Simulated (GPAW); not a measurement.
Input of a GPAW 26.7.0 run:

run.py

```python
import numpy as np
from ase.dft.bandgap import bandgap
from ase.io import read, write
from ase.units import Bohr, GPa
from gpaw import GPAW, PW, setup_paths
from gpaw.elf import elf_from_dft_calculation
from gpaw.hyperfine import hyperfine_parameters

setup_paths.insert(0, '.')

atoms = read('CoIr.xyz')
atoms.set_initial_magnetic_moments([0.6, 2.0])

calc = GPAW(mode=PW(600),
            xc='PBEsol',
            kpts={'size': (12, 12, 12), 'gamma': True},
            occupations={'name': 'fermi-dirac', 'width': 0.05},
            nbands=24,
            convergence={'density': 1e-05, 'energy': 1e-05},
            maxiter=150,
            txt='gpaw.txt')
atoms.calc = calc
energy = atoms.get_potential_energy()
forces = atoms.get_forces()
stress = atoms.get_stress()
calc.write('gs.gpw')
write('result.traj', atoms)
print(f'Energy: {energy:.6f} eV')
print('Forces (eV/A):')
print(forces.round(4))
print('Stress (GPa):', (stress / GPa).round(3))
print('Moments:', calc.get_magnetic_moments().round(3))
print('Fermi level:', round(calc.get_fermi_level(), 4), 'eV')
print(f'Gap: {bandgap(calc)[0]:.4f} eV, direct: {bandgap(calc, direct=True)[0]:.4f} eV')

mu_N = 3.15245125e-8  # eV/T
for core in (True, False):
    A = hyperfine_parameters(calc, exclude_core=not core)
    for a, A_vv in zip(atoms, A):
        iso = np.trace(A_vv) / 3
        dip = np.linalg.eigvalsh(A_vv - iso * np.eye(3))
        print('with core' if core else 'valence', a.symbol, f'contact field {iso / (2 * mu_N):.3f} T, dipolar',
              *(dip / (2 * mu_N)).round(3), 'T')

# fields on the real-space grid
write('density.cube', atoms, data=calc.get_pseudo_density() * Bohr**3)
write('potential.cube', atoms, data=calc.get_electrostatic_potential())
write('spin.cube', atoms, data=(calc.get_pseudo_density(spin=0) - calc.get_pseudo_density(spin=1)) * Bohr**3)
write('elf.cube', atoms, data=elf_from_dft_calculation(calc).data)
```

The input CoIr.xyz:

```xyz
2
Lattice="1.3242119532 0.7645341276 4.1647751762 -1.3242119532 0.7645341276 4.1647751762 0.0000000000 -1.5290682553 4.1647751762" Properties=species:S:1:pos:R:3 pbc="T T T"
Ir     0.0000000000     -0.0000000001      6.2471627643
Co     0.0000000000      0.0000000000      0.0000000000
```

Potentials or basis: PAW data sets generated in the run's folder for this functional, pw.

Launch:

```console
$ gpaw-setup -f PBEsol Co Ir
$ OMP_NUM_THREADS=1 python run.py
```

Problem. What does it give for the net moment?

Solution. 1.54 μB per cell.

Problem. Predict the band gap on the k mesh.

Solution. None (metal or under the smearing width).

Problem. What does it give for the site moments?

Solution. Ir +0.16; Co +1.41 μB.

Stress tensor (GPa, compression positive):
```
-5.99  0.00  0.00
 0.00 -5.99  0.00
 0.00  0.00 -4.95
```

Caveat: the dipolar part lacks the spin inside other atoms' spheres; the program warned that so skewed a cell can give wrong results. The run has no spin-orbit coupling, so splittings on Ir are missing.

The GPAW run behind this (2 atoms in its input) needed 9.8 min (wall time) on one thread of Arm Neoverse V1. The host was shared, so the time is rough.
